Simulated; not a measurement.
# TiCo2: convergence and cost

Aim, for TiCo2: see how the ratio of density to wavefunction cutoff moves the results.

Method: DFT PBE, scalar-relativistic, plane waves, PAW.

## (1) Starting point

It takes space group Fd-3m (No. 227, cubic). Conventional cell: a = 6.704 Å, b = 6.704 Å, c = 6.704 Å, α = 90.00°, β = 90.00°, γ = 90.00°. Ti (site symmetry -43m) is surrounded by 12 Co at 2.78 Å and 4 Ti at 2.90 Å. Co (site symmetry -3m) is surrounded by 6 Co at 2.37 Å.

Coordinates:

```cif
data_structure
_symmetry_space_group_name_H-M 'Fd-3m:1'
_symmetry_Int_Tables_number 227
_cell_length_a 6.7040
_cell_length_b 6.7040
_cell_length_c 6.7040
_cell_angle_alpha 90.000
_cell_angle_beta 90.000
_cell_angle_gamma 90.000
_cell_volume 301.30
loop_
_atom_site_label
_atom_site_type_symbol
_atom_site_symmetry_multiplicity
_atom_site_Wyckoff_symbol
_atom_site_fract_x
_atom_site_fract_y
_atom_site_fract_z
_atom_site_occupancy
Ti1 Ti 8 a 0.50000 0.00000 0.50000 1
Co1 Co 16 d 0.12500 0.62500 0.12500 1
```

The structure comes from the Crystallography Open Database; it is used as listed.

## (2) The base input

File input.yaml:

```yaml
crystal:
  lattice:
    - [0.0, 3.352, 3.352]
    - [3.352, 0.0, 3.352]
    - [3.352, 3.352, 0.0]
  atoms:
    - { symbol: Ti, position: [0.5, 0.5, 0.5], spin: -0.36 }
    - { symbol: Ti, position: [0.75, 0.75, 0.75], spin: -0.36 }
    - { symbol: Co, position: [0.125, 0.125, 0.125], spin: 0.9 }
    - { symbol: Co, position: [0.625, 0.125, 0.125], spin: 0.9 }
    - { symbol: Co, position: [0.125, 0.125, 0.625], spin: 0.9 }
    - { symbol: Co, position: [0.125, 0.625, 0.125], spin: 0.9 }
basis:
  ecutwfc: 420
kpoints:
  mp_grid: { grid: [10, 10, 10] }
hamiltonian:
  xc: pbe
scf:
  occupations: { method: gaussian, width: 0.1 }
output:
  forces: true
  stress: true
  eigenvalues: true
  populations: true
magnetization:
  spin_polarized: true
```


## (3) Ratio of density to wavefunction cutoff: 2

File input.yaml:

```yaml
crystal:
  lattice:
    - [0.0, 3.352, 3.352]
    - [3.352, 0.0, 3.352]
    - [3.352, 3.352, 0.0]
  atoms:
    - { symbol: Ti, position: [0.5, 0.5, 0.5], spin: -0.35 }
    - { symbol: Ti, position: [0.75, 0.75, 0.75], spin: -0.35 }
    - { symbol: Co, position: [0.125, 0.125, 0.125], spin: 0.88 }
    - { symbol: Co, position: [0.625, 0.125, 0.125], spin: 0.88 }
    - { symbol: Co, position: [0.125, 0.125, 0.625], spin: 0.88 }
    - { symbol: Co, position: [0.125, 0.625, 0.125], spin: 0.88 }
basis:
  ecutwfc: 420
  ecutrho_ratio: 2
kpoints:
  mp_grid: { grid: [10, 10, 10] }
hamiltonian:
  xc: pbe
scf:
  occupations: { method: gaussian, width: 0.1 }
output:
  forces: true
  stress: true
  eigenvalues: true
  populations: true
magnetization:
  spin_polarized: true
```

Command:

```bash
> dft run input.yaml --threads 1 --pin off --max-ram 2560MiB --backend cpu --events-out ev --progress --plain --runs-dir out
```

The program printed:

```text
Warning: basis.ecutrho_ratio = 2 (ecutrho = 840 eV) is below the records' recommended 1680 eV
settings of this run that can trade accuracy for cost: basis.ecutrho_ratio < 4. Do not mix this run's numbers with those of runs without the same settings; the input reference describes each key
Warning: RAYON_NUM_THREADS=1 ignored (pool sized by the plan → 1); use --threads N
Engine: dft, x86_64-unknown-linux-gnu
Pseudopotentials: kind: paw
Pseudopotential: Ti, paw, valence charge 12, recommended cutoff 420 eV (normal), Ti.paw
Pseudopotential: Co, paw, valence charge 17, recommended cutoff 420 eV (normal), Co.paw
Functional definition: PBE
  parameter kappa = 0.804
  parameter beta = 0.06672455060314922
  exchange = pbe_x(kappa = kappa, mu = beta*pi^2/3)
  correlation = pbe_c(beta = beta)
Crystal: 6 atoms, lattice volume = 75.326 Å³
Basis set: ecut = 420 eV, 1459 PW (Γ), exchange–correlation on 60×60×60 points (8 copies of the dense FFT grid, shifted against one another)
Bands: 58, of which v1, the nominal top of the filled ones, is band 46 counted from 1 (45 counted from 0)
Symmetry: 48 space group operations
Space group: Fd-3m (ITA 227), of the structure as read, at distance tolerance 4.2e-5 Å
Magnetic group: BNS 227.128 (UNI 1630), of the structure as read, at distance tolerance 4.2e-5 Å
k-points: 47 of 1000
Non-local potential: Ti, projectors of the file, l = 0: 3, l = 1: 2, l = 2: 3, l = 3: 1
Non-local potential: Co, projectors of the file, l = 0: 3, l = 1: 2, l = 2: 3, l = 3: 1
PAW form: soft (Blöchl's): semilocal exchange-correlation on the pseudo side does not see the compensation charge
PAW one-centre angular grid: Ti, 590 points (default); XC on 64 Gauss nodes
PAW one-centre angular grid: Co, 590 points (default); XC on 64 Gauss nodes
Initial density: superposition of atomic densities (chi_scale 0.1, normalization cell)
Starting moments: Σ|m| = 4.22 μB on 6 of 6 sites
Initial wavefunctions: pseudopotential atomic-orbital guess
Functional: x = pbe(κ = 0.804, μ = 0.2195149727645171), c = pbe(β = 0.06672455060314922)
SCF iter   1: F=—  HF=-25505.993821 eV  |F-HF|=—  |Δ(HF+E_count)|=         —  Δρ=8.41e-2 (↑3.29e-2 ↓8.41e-2)  dr2=6.56e0  dr2_m=6.83e-1  M=3.708 μB ∫|m|=4.683 μB  β_m=0.30  ethr=3.10e-3  ⟨swp⟩=3.7  Hψ=15529  notcnv=0
Mixer restart at iter 1: flushing history
preconditioner: auto → Kerker (q_TF=auto, 2.821 Å⁻¹)  [metal: Δε(μ)=0.018 eV  Ē_g=4.608 eV  σ=0.100 eV  W_gap=0.10  n_scr=26 (ndim 8)  ℏωp=28.4 eV  f_vac=0.000  D(μ)=5.88/eV (n_scr^D=64)]
spin=Collinear: Kerker preconditioning applied to the charge; magnetization (m = ρ↑ − ρ↓) channel mixes plain (no charge-response kernel on spin).
SCF iter   2: F=—  HF=-25503.286095 eV  |F-HF|=—  |Δ(HF+E_count)|=    2.71e0  Δρ=3.05e-2 (↑2.47e-2 ↓3.05e-2)  dr2=2.88e0  dr2_m=1.71e-1  M=3.295 μB ∫|m|=4.470 μB  β_m=0.37  ethr=3.10e-3  ⟨swp⟩=2.0  Hψ=8815  notcnv=0  defer=415
SCF iter   3: F=—  HF=-25504.244077 eV  |F-HF|=—  |Δ(HF+E_count)|=   9.58e-1  Δρ=1.79e-2 (↑1.79e-2 ↓1.79e-2)  dr2=2.02e0  dr2_m=1.97e-2  M=3.016 μB ∫|m|=4.310 μB  β_m=0.66  ethr=3.10e-3  ⟨swp⟩=2.0  Hψ=6164  notcnv=0  defer=415
SCF iter   4: F=—  HF=-25505.798120 eV  |F-HF|=—  |Δ(HF+E_count)|=    1.55e0  Δρ=2.44e-2 (↑7.80e-3 ↓2.44e-2)  dr2=9.06e-1  dr2_m=6.76e-2  M=2.377 μB ∫|m|=3.951 μB  β_m=0.82  ethr=2.20e-3  ⟨swp⟩=2.8  Hψ=8293  notcnv=0  defer=408
SCF iter   5: F=—  HF=-25505.842601 eV  |F-HF|=—  |Δ(HF+E_count)|=   4.45e-2  Δρ=1.03e-2 (↑7.53e-3 ↓1.03e-2)  dr2=1.51e-1  dr2_m=1.60e-3  M=2.255 μB ∫|m|=3.944 μB  β_m=0.91  ethr=9.85e-4  ⟨swp⟩=2.6  Hψ=8619  notcnv=0  defer=324
SCF iter   6: F=—  HF=-25505.861289 eV  |F-HF|=—  |Δ(HF+E_count)|=   1.87e-2  Δρ=3.88e-3 (↑2.43e-3 ↓3.88e-3)  dr2=1.74e-2  dr2_m=5.01e-4  M=2.281 μB ∫|m|=4.022 μB  β_m=0.94  ethr=1.64e-4  ⟨swp⟩=2.1  Hψ=7919  notcnv=0  defer=322
SCF iter   7: F=—  HF=-25505.860293 eV  |F-HF|=—  |Δ(HF+E_count)|=   9.96e-4  Δρ=1.04e-3 (↑1.04e-3 ↓5.86e-4)  dr2=5.80e-4  dr2_m=3.04e-4  M=2.274 μB ∫|m|=4.066 μB  β_m=0.97  ethr=1.89e-5  ⟨swp⟩=2.0  Hψ=7965  notcnv=0  defer=322
SCF iter   8: F=—  HF=-25505.860224 eV  |F-HF|=—  |Δ(HF+E_count)|=   6.88e-5  Δρ=9.64e-4 (↑2.29e-4 ↓9.64e-4)  dr2=5.96e-4  dr2_m=1.12e-4  M=2.276 μB ∫|m|=4.101 μB  β_m=0.98  ethr=6.31e-7  ⟨swp⟩=2.0  Hψ=8201  notcnv=0  defer=322
SCF iter   9: F=—  HF=-25505.860335 eV  |F-HF|=—  |Δ(HF+E_count)|=   1.10e-4  Δρ=9.16e-4 (↑1.05e-4 ↓9.16e-4)  dr2=5.39e-4  dr2_m=1.36e-4  M=2.284 μB ∫|m|=4.125 μB  β_m=0.99  ethr=6.31e-7  ⟨swp⟩=1.2  Hψ=5527  notcnv=0  defer=322
SCF iter  10: F=—  HF=-25505.860315 eV  |F-HF|=—  |Δ(HF+E_count)|=   1.95e-5  Δρ=2.99e-4 (↑7.26e-5 ↓2.99e-4)  dr2=1.01e-4  dr2_m=1.09e-5  M=2.288 μB ∫|m|=4.144 μB  β_m=1.00  ethr=5.86e-7  ⟨swp⟩=1.5  Hψ=6290  notcnv=0  defer=322
SCF iter  11: F=—  HF=-25505.860313 eV  |F-HF|=—  |Δ(HF+E_count)|=   2.15e-6  Δρ=5.16e-5 (↑5.16e-5 ↓1.34e-5)  dr2=2.56e-6  dr2_m=2.65e-7  M=2.289 μB ∫|m|=4.147 μB  β_m=1.00  ethr=1.09e-7  ⟨swp⟩=2.0  Hψ=7370  notcnv=0  defer=322
SCF iter  12: F=—  HF=-25505.860313 eV  |F-HF|=—  |Δ(HF+E_count)|=   1.54e-7  Δρ=6.01e-6 (↑6.01e-6 ↓5.02e-6)  dr2=2.39e-8  dr2_m=1.65e-8  M=2.290 μB ∫|m|=4.149 μB  β_m=1.00  ethr=2.78e-9  ⟨swp⟩=1.9  Hψ=6573  notcnv=0  defer=322
SCF iter  13: F=-25505.860313 eV  HF=-25505.860313 eV  |F-HF|=2.85e-8  |Δ(HF+E_count)|=   2.18e-9  Δρ=4.60e-6 (↑2.10e-6 ↓4.60e-6)  dr2=3.20e-8  dr2_m=1.45e-9  M=2.290 μB ∫|m|=4.149 μB  ethr=2.60e-11  ⟨swp⟩=8.1  Hψ=19264  notcnv=0
SCF 1 converged in 13 iterations: F = -25505.860313 eV  dr2 = 3.20e-8
SCF converged after 13 iterations
Magnetization: 2.2898 μB (47.1449 up, 44.8551 down)
Absolute magnetization: 4.1491 μB (∫|ρ↑−ρ↓|, with the PAW one-centre terms)
Spin contamination: 0.3082 ħ² per cell (⟨S²⟩ above its minimum at these occupations)
Per-site moments (μB) at R_I (Å): [(-0.317693505433821, 1.1464742744061027), (-0.3176935054338215, 1.1464742744061027), (0.7978600642721639, 0.9777165463466391), (0.7978600642721629, 0.9777165463466391), (0.7978600642721628, 0.9777165463466391), (0.7978600642721629, 0.9777165463466391)]
Free energy (F): -25505.860313 eV
Harris-Foulkes:  -25505.860313 eV  (|F-HF|=2.85e-8)
Internal energy: -25505.817972 eV  (E = F + TS)
E sigma→0 (E₀):  -25505.839143 eV
Entropy (-TS):   -0.042341 eV (-7.057 meV/atom)
Fermi energy:    17.037759 eV
--- Per-component energies (eV) ---
  E_band       = -1324.777926
  E_kinetic    = 2367.245317
  E_local      = -14360.347294  (includes V_loc(G=0)·N_el)
  E_nonlocal   = 1819.445009
  E_hartree    = 6103.474470
  E_xc         = -834.857991
  E_vxc        = -1069.861539  (∫ρ·V_xc dr)
  E_paw        = -8149.888569  (= ΣΔE_a)
  E_vpaw       = -2288.228515  (= ΣTr[D̂ρ^β])
  E_aug_tail   = -0.000835  (compensation charges beyond the density's cutoff)
  E_ewald      = -12450.888079
  E_smearing   = -0.042341  (= −TS)
  E_closure    = -0.000000  (closes the sum)
  Σ components = -25505.860313   (vs F -25505.860313, Δ=0.00e0)
--- Forces (eV/Å), atoms counted from 1 ---
  atom   1  Ti     0.00000000     0.00000000    -0.00000000
  atom   2  Ti     0.00000000     0.00000000    -0.00000000
  atom   3  Co     0.00000000     0.00000000    -0.00000000
  atom   4  Co    -0.00000000    -0.00000000     0.00000000
  atom   5  Co     0.00000000     0.00000000     0.00000000
  atom   6  Co    -0.00000000     0.00000000    -0.00000000
  max |Σ_I F_I| component: 2.31e-17 eV/Å
--- Stress (GPa, compression-positive) ---
       -2.788588       0.000000       0.000000
        0.000000      -2.788588      -0.000000
        0.000000       0.000000      -2.788588
  P = ⅓ Tr σ = -2.7886 GPa (-27.886 kbar)
--- Band table (eV; the first three rows and the last of 94) ---
  k-point 0 ↑: bands = ["-78.5030", "-78.4358", "-78.4358", "-78.4358", "-42.1005", "-41.8378", "-41.8378", "-41.8378", "-41.7428", "-41.7428", "-41.6022", "-41.6022", "-41.6022", "-41.5908", "-41.5908", "-41.5908", "-39.9558", "-39.8740", "-16.2535", "-16.2535", "-16.2535", "-16.0707", "-16.0707", "-16.0707", "8.9318", "12.0960", "12.8804", "12.8804", "12.8804", "13.6521", "13.6521", "13.6521", "13.9547", "13.9547", "15.8537", "15.8537", "15.8537", "15.8678", "15.8678", "15.9193", "15.9193", "15.9581", "15.9581", "15.9581", "16.3980", "16.3980", "16.3980", "17.3423", "17.3423", "17.3423", "17.9519", "17.9519", "17.9519", "18.2539", "19.5977", "19.5977", "22.5526", "22.5526"]
  k-point 1 ↑: bands = ["-78.5018", "-78.4370", "-78.4358", "-78.4358", "-42.0935", "-41.8369", "-41.8348", "-41.8348", "-41.7412", "-41.7412", "-41.6106", "-41.6040", "-41.6040", "-41.5936", "-41.5936", "-41.5908", "-39.9540", "-39.8755", "-16.2554", "-16.2554", "-16.2528", "-16.0719", "-16.0687", "-16.0687", "9.0436", "12.1417", "12.8940", "12.9065", "12.9065", "13.5994", "13.6827", "13.6827", "13.9769", "13.9769", "15.6170", "15.6170", "15.7069", "15.7501", "15.7501", "15.9180", "15.9180", "15.9536", "16.1408", "16.1408", "16.3494", "16.4793", "16.4793", "17.3423", "17.4069", "17.4069", "17.4116", "17.9259", "17.9259", "18.7562", "19.5731", "19.5731", "21.9585", "22.4785"]
  k-point 2 ↑: bands = ["-78.4984", "-78.4405", "-78.4358", "-78.4358", "-42.0743", "-41.8338", "-41.8268", "-41.8268", "-41.7360", "-41.7360", "-41.6343", "-41.6139", "-41.6139", "-41.5971", "-41.5971", "-41.5908", "-39.9491", "-39.8797", "-16.2602", "-16.2602", "-16.2515", "-16.0747", "-16.0638", "-16.0638", "9.3706", "12.2535", "12.9349", "12.9791", "12.9791", "13.4547", "13.7705", "13.7705", "14.0460", "14.0460", "15.3335", "15.3841", "15.3841", "15.4161", "15.4161", "15.9309", "15.9309", "15.9417", "16.0199", "16.2073", "16.2073", "16.7560", "16.7560", "16.9748", "17.3422", "17.4825", "17.4825", "17.9054", "17.9054", "19.3172", "19.5221", "19.5221", "20.9621", "22.2151"]
  k-point 46 ↓: bands = ["-77.5136", "-77.5136", "-77.4792", "-77.4792", "-40.9626", "-40.9626", "-40.8386", "-40.8386", "-40.7843", "-40.7843", "-40.7719", "-40.7719", "-40.7117", "-40.7117", "-40.6813", "-40.6813", "-40.1930", "-40.1930", "-16.5814", "-16.5814", "-16.4500", "-16.4500", "-16.3178", "-16.3178", "12.1130", "12.1130", "13.1393", "13.1393", "14.2027", "14.2027", "14.3449", "14.3449", "14.6122", "14.6122", "14.9294", "14.9294", "15.2997", "15.2997", "15.4942", "15.4942", "15.7968", "15.7968", "16.4221", "16.4221", "17.1823", "17.1823", "17.4990", "17.4990", "17.8878", "17.8878", "18.2817", "18.2817", "19.0594", "19.0594", "19.1309", "19.1309", "19.3201", "19.3201"]
--- Löwdin populations: 6 sites ---
  site symbol       q [e]    m [muB]
     0     Ti     11.7762    -0.3923
     1     Ti     11.7762    -0.3923
     2     Co     16.8313     0.7975
     3     Co     16.8313     0.7975
     4     Co     16.8313     0.7975
     5     Co     16.8313     0.7975
  spilling = 0.012200 (of n_electrons = 92.000000)
settings of this run that can trade accuracy for cost: basis.ecutrho_ratio < 4. Do not mix this run's numbers with those of runs without the same settings; the input reference describes each key
```

Run time: 2 min. Hardware: 1 thread of Intel Xeon at 2.50GHz (Skylake/Cascade Lake), shared host; peak memory 0.66 GiB.

Read-out: -4250.9732 eV/atom at zero smearing, pressure -2.79 GPa and no gap on the mesh. Site moments in spheres: Ti -0.32 (×2), Co +0.80 (×4) μB; cell moment 2.29 μB. The log warns that the cutoff lies under the recommended one.

(Continued in part 2 of 2.)
